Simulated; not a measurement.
# SiC: random displacements

Aim: for SiC, see what random moves of the atoms cost.

The COD entry's cell or inner coordinates are ideal or old and differ from later refinements, so a difference from it is no clean test against experiment.

Method: DFT r2SCAN, scalar-relativistic, plane waves, PAW.

### Step 1. The starting structure

The structure is cubic, space group F-43m (No. 216). Conventional cell: a = 4.348 Å, b = 4.348 Å, c = 4.348 Å, α = 90.00°, β = 90.00°, γ = 90.00°. Si (site symmetry -43m) has 4 C at 1.88 Å as nearest neighbours. C (site symmetry -43m) is surrounded by 4 Si at 1.88 Å.

As a file:

```cif
data_structure
_symmetry_space_group_name_H-M 'P 1'
_symmetry_Int_Tables_number 1
_cell_length_a 4.3480
_cell_length_b 4.3480
_cell_length_c 4.3480
_cell_angle_alpha 90.000
_cell_angle_beta 90.000
_cell_angle_gamma 90.000
_cell_volume 82.20
loop_
_atom_site_label
_atom_site_type_symbol
_atom_site_fract_x
_atom_site_fract_y
_atom_site_fract_z
_atom_site_occupancy
Si1 Si 0.00000 0.50000 0.50000 1
Si2 Si 0.50000 0.00000 0.50000 1
Si3 Si 0.50000 0.50000 0.00000 1
Si4 Si 0.00000 0.00000 0.00000 1
C1 C 0.75000 0.75000 0.75000 1
C2 C 0.25000 0.25000 0.75000 1
C3 C 0.25000 0.75000 0.25000 1
C4 C 0.75000 0.25000 0.25000 1
```

The cell is taken as given, not relaxed at this level.

### Step 2. Zero of the scan

input.yaml reads:

```yaml
crystal:
  lattice:
    - [4.348, 0.0, 0.0]
    - [0.0, -4.348, 0.0]
    - [0.0, 0.0, -4.348]
  atoms:
    - { symbol: Si, position: [0.0, 0.5, 0.5] }
    - { symbol: Si, position: [0.5, 0.0, 0.5] }
    - { symbol: Si, position: [0.5, 0.5, 0.0] }
    - { symbol: Si, position: [0.0, 0.0, 0.0] }
    - { symbol: C, position: [0.75, 0.75, 0.75] }
    - { symbol: C, position: [0.25, 0.25, 0.75] }
    - { symbol: C, position: [0.25, 0.75, 0.25] }
    - { symbol: C, position: [0.75, 0.25, 0.25] }
basis:
  ecutwfc: 500
kpoints:
  mp_grid: { grid: [6, 6, 6] }
hamiltonian:
  xc: r2scan
scf:
  occupations: { method: gaussian, width: 0.05 }
output:
  forces: true
  stress: true
  eigenvalues: true
  write_density: true
  write_potential: true
  elf: true
  volumetric_format: npy
```

On the command line:

```sh
$ dft run input.yaml --threads 1 --pin off --max-ram 2560MiB --backend cpu --events-out ev --progress --plain --runs-dir out
```

Output, shortened:

```text
Warning: RAYON_NUM_THREADS=1 ignored (pool sized by the plan → 1); use --threads N
[...]
Pseudopotentials: kind: paw
Pseudopotential: Si, paw, valence charge 4, recommended cutoff 500 eV (meta_gga), Si.paw
Pseudopotential: C, paw, valence charge 4, recommended cutoff 500 eV (meta_gga), C.paw
Functional definition: r2SCAN
[...]
Crystal: 8 atoms, lattice volume = 82.199 Å³
Basis set: ecut = 500 eV, 2103 PW (Γ), exchange–correlation on 128×128×128 points (64 copies of the dense FFT grid, shifted against one another)
Bands: 24, of which v1, the nominal top of the filled ones, is band 16 counted from 1 (15 counted from 0)
Symmetry: 96 space group operations
Space group: F-43m (ITA 216), of the structure as read, at distance tolerance 4.3e-5 Å
k-points: 20 of 216 (time reversal used)
[...]
SCF iter   1: F=—  HF=-3565.154800 eV  |F-HF|=—  |Δ(HF+E_count)|=         —  Δρ=5.83e-3  dr2=1.90e-2  dr2_τ=7.92e-1  ethr=1.77e-3  ⟨swp⟩=6.4  Hψ=2652  notcnv=0  defer=1
[...]
SCF iter   7: F=-3565.334133 eV  HF=-3565.334133 eV  |F-HF|=2.83e-9  |Δ(HF+E_count)|=   1.31e-8  Δρ=4.54e-6  dr2=1.59e-8  dr2_τ=2.56e-10  ethr=2.63e-10  ⟨swp⟩=5.8  Hψ=2480  notcnv=0
[...]
SCF converged after 7 iterations
Free energy (F): -3565.334133 eV
[...]
E sigma→0 (E₀):  -3565.334133 eV
Fermi energy:    10.302485 eV
[...]
--- Forces (eV/Å), atoms counted from 1 ---
  atom   1  Si     0.00000000    -0.00000000    -0.00000000
  atom   2  Si     0.00000000    -0.00000000    -0.00000000
  atom   3  Si     0.00000000    -0.00000000    -0.00000000
  atom   4  Si     0.00000000    -0.00000000    -0.00000000
  atom   5  C     -0.00000000    -0.00000000    -0.00000000
  atom   6  C     -0.00000000    -0.00000000    -0.00000000
  atom   7  C     -0.00000000    -0.00000000    -0.00000000
  atom   8  C     -0.00000000    -0.00000000     0.00000000
[...]
--- Stress (GPa, compression-positive) ---
        1.319057       0.000000       0.000000
        0.000000       1.319057      -0.000000
        0.000000       0.000000       1.319057
  P = ⅓ Tr σ = 1.3191 GPa (13.191 kbar)
--- Band table (eV; the first three rows and the last of 20) ---
  k-point 0: bands = ["-6.7876", "-1.6652", "-1.6652", "-1.6652", "1.3725", "1.3725", "1.3725", "6.1023", "6.1023", "6.1023", "6.1023", "6.1023", "6.1023", "9.4477", "9.4477", "9.4477", "11.1573", "11.1573", "11.1573", "14.2939", "14.2939", "14.2939", "16.3354", "17.3497"]
[...]
```

Run time: 26 s. Hardware: 1 thread of Intel Xeon at 2.50GHz (Skylake/Cascade Lake), shared host; peak memory 0.45 GiB.

Density in a lattice plane of the grid's cell (edges 4.35 and 4.35 Å, at 0.000 of the third edge), which holds Si.

Ten even steps from '0' (0.04 e/Å³) to '9' (0.43 e/Å³):
```
114687542100000124578641
347998643211011234689974
679998754322122345789997
778998765543334556789987
556777877765556777877765
334556789987778998765543
122345789997679998754322
011234689974347998643211
000124578641114687542100
000123577520002577532100
000124578641114687542100
011234689974347998643211
122345789997679998754322
334556789987778998765543
556777877765556777877765
778998765543334556789987
679998754322122345789997
347998643211011234689974
114687542100000124578641
002577532100000123577520
```
Columns run along the first of these edges and rows up along the second, over one cell in 24 and 20 even steps from the bottom left corner. Atoms in the plane (fractional): Si at (0.50, 0.50), Si at (0.00, 0.00).

ELF in the same plane.

Ten even steps from '0' (0.02) to '9' (0.73):
```
322456531000000013565422
124788653100000135688742
347999865321112356899974
457999876542224567899975
446788888764446788888764
224567899975457999876542
112356899974347999865321
000135688742124788653100
000013565422322456531000
000012444214741244421000
000013565422322456531000
000135688742124788653100
112356899974347999865321
224567899975457999876542
446788888764446788888764
457999876542224567899975
347999865321112356899974
124788653100000135688742
322456531000000013565422
741244421000000012444214
```
Columns run along the first of these edges and rows up along the second, over one cell in 24 and 20 even steps from the bottom left corner. Atoms in the plane (fractional): Si at (0.50, 0.50), Si at (0.00, 0.00).

Both are smooth fields of the valence electrons: close to the nuclei they are not physical.

Maxima of ELF outside the ion cores: 0.93 on the C–Si line, 0.9 Å from C.

The cell is repeated 4 times, 8 atoms in all. Reference values: F = -3565.3341 eV; pressure 1.32 GPa; largest force 0.000 eV/Å; gap on the mesh 1.71 eV.

### Step 3. Next: random displacements

All atoms are moved at random with no net shift, in some cells together with a random strain.

### Step 4. At rms move = 0.124 Å

input.yaml reads:

```yaml
crystal:
  lattice:
    - [4.4699908202, -0.1628064343, 0.0067004987]
    - [0.1628064343, -4.164141467, -0.158731647]
    - [-0.0067004987, -0.158731647, -4.2384491634]
  atoms:
    - { symbol: Si, position: [-0.017632939, 0.4868436277, 0.526481372] }
    - { symbol: Si, position: [0.488370652, -6.66666e-05, 0.4970406243] }
    - { symbol: Si, position: [0.5233043616, 0.4564389861, 0.0180387474] }
    - { symbol: Si, position: [0.024363407, 0.0123620466, -0.0029221308] }
    - { symbol: C, position: [0.7485278693, 0.7523987969, 0.7542099273] }
    - { symbol: C, position: [0.2524563885, 0.2575683294, 0.725043257] }
    - { symbol: C, position: [0.2410070536, 0.7704486629, 0.2381141014] }
    - { symbol: C, position: [0.739603207, 0.264006217, 0.2439941014] }
basis:
  ecutwfc: 500
kpoints:
  mp_grid: { grid: [6, 6, 6] }
hamiltonian:
  xc: r2scan
scf:
  occupations: { method: gaussian, width: 0.05 }
output:
  forces: true
  stress: true
  eigenvalues: true
```

On the command line:

```sh
$ dft run input.yaml --threads 1 --pin off --max-ram 2560MiB --backend cpu --events-out ev --progress --plain --runs-dir out
```

Output, shortened:

```text
Warning: RAYON_NUM_THREADS=1 ignored (pool sized by the plan → 1); use --threads N
[...]
Pseudopotentials: kind: paw
Pseudopotential: Si, paw, valence charge 4, recommended cutoff 500 eV (meta_gga), Si.paw
Pseudopotential: C, paw, valence charge 4, recommended cutoff 500 eV (meta_gga), C.paw
Functional definition: r2SCAN
[...]
Crystal: 8 atoms, lattice volume = 78.668 Å³
Basis set: ecut = 500 eV, 2013 PW (Γ), exchange–correlation on 144×128×128 points (64 copies of the dense FFT grid, shifted against one another)
Bands: 24, of which v1, the nominal top of the filled ones, is band 16 counted from 1 (15 counted from 0)
Symmetry: 1 space group operations
Space group: P1 (ITA 1), of the structure as read, at distance tolerance 4.3e-5 Å
k-points: 112 of 216 (time reversal used)
[...]
SCF converged after 7 iterations
Free energy (F): -3560.886849 eV
[...]
E sigma→0 (E₀):  -3560.886849 eV
Fermi energy:    10.719640 eV
[...]
--- Forces (eV/Å), atoms counted from 1 ---
  atom   1  Si    -1.13724203    -4.03221530     4.58878985
  atom   2  Si     0.56515249     1.33893903     1.17274284
  atom   3  Si    -8.95749129    -9.96004378     8.45589829
  atom   4  Si    -4.24061482    -0.62821658     2.29259869
  atom   5  C      0.02217100     0.30604984    -1.06799544
  atom   6  C      2.25823788     1.50486819    -3.87080915
  atom   7  C      3.13332813     4.50065927    -3.53631459
  atom   8  C      8.35647142     6.96997170    -8.03488668
[...]
--- Stress (GPa, compression-positive) ---
       18.224557      39.088659     -20.672535
       39.088672      30.626907     -36.758895
      -20.672533     -36.758886      33.947031
  P = ⅓ Tr σ = 27.5995 GPa (275.995 kbar)
--- Band table (eV; the first three rows and the last of 112) ---
[... band rows left out ...]
[...]
```

Run time: 1.8 min. Hardware: 1 thread of Intel Xeon at 2.50GHz (Skylake/Cascade Lake), shared host; peak memory 0.59 GiB.

### Step 5. Point rms move = 0.101 Å

input.yaml reads:

```yaml
crystal:
  lattice:
    - [4.399902952, -0.0693034002, -0.4086253902]
    - [0.0693034002, -4.6420121251, -0.2345213541]
    - [0.4086253902, -0.2345213541, -4.441531781]
  atoms:
    - { symbol: Si, position: [0.0164877235, 0.510169515, 0.506352683] }
    - { symbol: Si, position: [0.499791454, -0.0138170188, 0.4926505943] }
    - { symbol: Si, position: [0.487045697, 0.5157287541, 0.0050825362] }
    - { symbol: Si, position: [0.0133185908, -0.0140893663, 0.0015429114] }
    - { symbol: C, position: [0.7458764408, 0.7356676176, 0.7432198812] }
    - { symbol: C, position: [0.233950647, 0.2560103379, 0.7479499789] }
    - { symbol: C, position: [0.226750919, 0.7633679024, 0.2311588115] }
    - { symbol: C, position: [0.7767785279, 0.2469622582, 0.2720426035] }
basis:
  ecutwfc: 500
kpoints:
  mp_grid: { grid: [6, 6, 6] }
hamiltonian:
  xc: r2scan
scf:
  occupations: { method: gaussian, width: 0.05 }
output:
  forces: true
  stress: true
  eigenvalues: true
```

On the command line:

```sh
$ dft run input.yaml --threads 1 --pin off --max-ram 2560MiB --backend cpu --events-out ev --progress --plain --runs-dir out
```

Output, shortened:

```text
Warning: RAYON_NUM_THREADS=1 ignored (pool sized by the plan → 1); use --threads N
[...]
Pseudopotentials: kind: paw
Pseudopotential: Si, paw, valence charge 4, recommended cutoff 500 eV (meta_gga), Si.paw
Pseudopotential: C, paw, valence charge 4, recommended cutoff 500 eV (meta_gga), C.paw
Functional definition: r2SCAN
[...]
Crystal: 8 atoms, lattice volume = 89.690 Å³
Basis set: ecut = 500 eV, 2277 PW (Γ), exchange–correlation on 144×144×144 points (64 copies of the dense FFT grid, shifted against one another)
Bands: 24, of which v1, the nominal top of the filled ones, is band 16 counted from 1 (15 counted from 0)
Symmetry: 1 space group operations
Space group: P1 (ITA 1), of the structure as read, at distance tolerance 4.5e-5 Å
k-points: 112 of 216 (time reversal used)
[...]
SCF converged after 7 iterations
Free energy (F): -3560.910317 eV
[...]
E sigma→0 (E₀):  -3560.910055 eV
Entropy (-TS):   -0.000525 eV (-0.066 meV/atom)
Fermi energy:    9.261975 eV
[...]
--- Forces (eV/Å), atoms counted from 1 ---
  atom   1  Si    -1.98389169     2.54973524    -0.43218484
  atom   2  Si     0.33701685    -1.84279315    -0.95600602
  atom   3  Si     0.75522926     2.96389348    -0.69664666
  atom   4  Si    -2.89062682    -2.74421760     0.37498189
  atom   5  C      0.36014821    -1.73454341     0.39289720
  atom   6  C      1.72262737     0.18091227     1.03673911
  atom   7  C      3.09526725     0.88818571    -1.18724632
  atom   8  C     -1.39580446    -0.26115062     1.46743739
[...]
--- Stress (GPa, compression-positive) ---
        2.026328       3.755751      39.341133
        3.755748     -16.378843     -22.728678
       39.341134     -22.728680       3.836078
  P = ⅓ Tr σ = -3.5055 GPa (-35.055 kbar)
--- Band table (eV; the first three rows and the last of 112) ---
[... band rows left out ...]
[...]
```

Run time: 93 s. Hardware: 1 thread of Intel Xeon at 2.50GHz (Skylake/Cascade Lake), shared host; peak memory 0.65 GiB.

### Step 6. At rms move = 0.050 Å

input.yaml reads:

```yaml
crystal:
  lattice:
    - [4.3717531292, 0.0135368997, -0.0345877896]
    - [-0.0135368997, -4.3394097918, 0.0039797305]
    - [0.0345877896, 0.0039797305, -4.3258311623]
  atoms:
    - { symbol: Si, position: [0.0019130353, 0.5040350324, 0.4919333203] }
    - { symbol: Si, position: [0.4981818326, 0.0097906487, 0.4861175958] }
    - { symbol: Si, position: [0.4998799473, 0.4954680551, 0.0117715292] }
    - { symbol: Si, position: [0.0059976127, -0.0050464031, -0.0025092142] }
    - { symbol: C, position: [0.7539672539, 0.7533483713, 0.7465578706] }
    - { symbol: C, position: [0.2508625545, 0.255716147, 0.754406078] }
    - { symbol: C, position: [0.24433797, 0.7379234461, 0.2493211661] }
    - { symbol: C, position: [0.7448597937, 0.2487647024, 0.2624016542] }
basis:
  ecutwfc: 500
kpoints:
  mp_grid: { grid: [6, 6, 6] }
hamiltonian:
  xc: r2scan
scf:
  occupations: { method: gaussian, width: 0.05 }
output:
  forces: true
  stress: true
  eigenvalues: true
```

On the command line:

```sh
$ dft run input.yaml --threads 1 --pin off --max-ram 2560MiB --backend cpu --events-out ev --progress --plain --runs-dir out
```

Output, shortened:

```text
Warning: RAYON_NUM_THREADS=1 ignored (pool sized by the plan → 1); use --threads N
[...]
Pseudopotentials: kind: paw
Pseudopotential: Si, paw, valence charge 4, recommended cutoff 500 eV (meta_gga), Si.paw
Pseudopotential: C, paw, valence charge 4, recommended cutoff 500 eV (meta_gga), C.paw
Functional definition: r2SCAN
[...]
Crystal: 8 atoms, lattice volume = 82.059 Å³
Basis set: ecut = 500 eV, 2089 PW (Γ), exchange–correlation on 128×128×128 points (64 copies of the dense FFT grid, shifted against one another)
Bands: 24, of which v1, the nominal top of the filled ones, is band 16 counted from 1 (15 counted from 0)
Symmetry: 1 space group operations
Space group: P1 (ITA 1), of the structure as read, at distance tolerance 4.3e-5 Å
k-points: 112 of 216 (time reversal used)
[...]
SCF converged after 7 iterations
Free energy (F): -3564.956244 eV
[...]
E sigma→0 (E₀):  -3564.956244 eV
Fermi energy:    10.199887 eV
[...]
--- Forces (eV/Å), atoms counted from 1 ---
  atom   1  Si    -0.77512998     0.74767729    -1.99439056
  atom   2  Si    -0.58899169     1.71893968    -2.44678464
  atom   3  Si     0.64336608    -0.37833044     1.63287958
  atom   4  Si    -0.79380788    -0.29813325     0.11986347
  atom   5  C     -0.70779416     0.09122616    -0.15247787
  atom   6  C      0.00423930     0.34558958     0.55902971
  atom   7  C      0.87713844    -1.76862524     0.40202839
  atom   8  C      1.34095807    -0.45834925     1.87985532
[...]
--- Stress (GPa, compression-positive) ---
        1.606656      -4.019717       6.132257
       -4.019719       3.526408      -1.230503
        6.132259      -1.230504       3.766699
  P = ⅓ Tr σ = 2.9666 GPa (29.666 kbar)
--- Band table (eV; the first three rows and the last of 112) ---
[... band rows left out ...]
[...]
```

Run time: 80 s. Hardware: 1 thread of Intel Xeon at 2.50GHz (Skylake/Cascade Lake), shared host; peak memory 0.59 GiB.

### Step 7. rms move = 0.044 Å

input.yaml reads:

```yaml
crystal:
  lattice:
    - [4.3708489814, -0.0190958782, 0.0553702386]
    - [0.0190958782, -4.2749792681, -0.0001788364]
    - [-0.0553702386, -0.0001788364, -4.3639887299]
  atoms:
    - { symbol: Si, position: [-0.008658736, 0.4973938222, 0.5023847005] }
    - { symbol: Si, position: [0.5019668198, 0.002814988, 0.4975271928] }
    - { symbol: Si, position: [0.5061441793, 0.4989361863, -0.0098749333] }
    - { symbol: Si, position: [0.0041210674, 0.0038689317, 0.0029486814] }
    - { symbol: C, position: [0.7465833442, 0.754693147, 0.7473216451] }
    - { symbol: C, position: [0.2550926729, 0.244805118, 0.7599716563] }
    - { symbol: C, position: [0.2583587779, 0.7481457713, 0.2564947004] }
    - { symbol: C, position: [0.7363918744, 0.2493420355, 0.2432263568] }
basis:
  ecutwfc: 500
kpoints:
  mp_grid: { grid: [6, 6, 6] }
hamiltonian:
  xc: r2scan
scf:
  occupations: { method: gaussian, width: 0.05 }
output:
  forces: true
  stress: true
  eigenvalues: true
```

On the command line:

```sh
$ dft run input.yaml --threads 1 --pin off --max-ram 2560MiB --backend cpu --events-out ev --progress --plain --runs-dir out
```

Output, shortened:

```text
[...]
SCF converged after 7 iterations
Free energy (F): -3565.055877 eV
[...]
E sigma→0 (E₀):  -3565.055877 eV
Fermi energy:    10.338872 eV
[...]
--- Forces (eV/Å), atoms counted from 1 ---
  atom   1  Si     0.96232279    -0.21428914     0.31590719
  atom   2  Si    -0.60596934     0.04154399    -0.16065062
  atom   3  Si    -0.93799409    -0.98359587    -0.77321375
  atom   4  Si    -0.13522267     0.66295552    -0.26223318
  atom   5  C      0.85131633     0.32983780    -0.30203109
  atom   6  C     -0.79973038    -0.35303005     1.26574513
  atom   7  C     -1.02005615     0.39548187     0.59560556
  atom   8  C      1.68533096     0.12112449    -0.67912807
[...]
--- Stress (GPa, compression-positive) ---
        1.480214       1.710058      -7.142586
        1.710057       7.712640      -0.656111
       -7.142586      -0.656109       2.220949
  P = ⅓ Tr σ = 3.8046 GPa (38.046 kbar)
--- Band table (eV; the first three rows and the last of 112) ---
  k-point 0: bands = ["-6.7608", "-1.7229", "-1.6492", "-1.3979", "1.3344", "1.3674", "1.6508", "5.8076", "6.1220", "6.2373", "6.2547", "6.3082", "6.4362", "9.3461", "9.6090", "9.7087", "10.9690", "11.3346", "11.4598", "14.1052", "14.5719", "14.6177", "16.3374"]
[...]
```

It took 78 s on 1 thread of Intel Xeon at 2.50GHz (Skylake/Cascade Lake), shared host; peak memory 0.59 GiB.

[end of part 1 of 2]
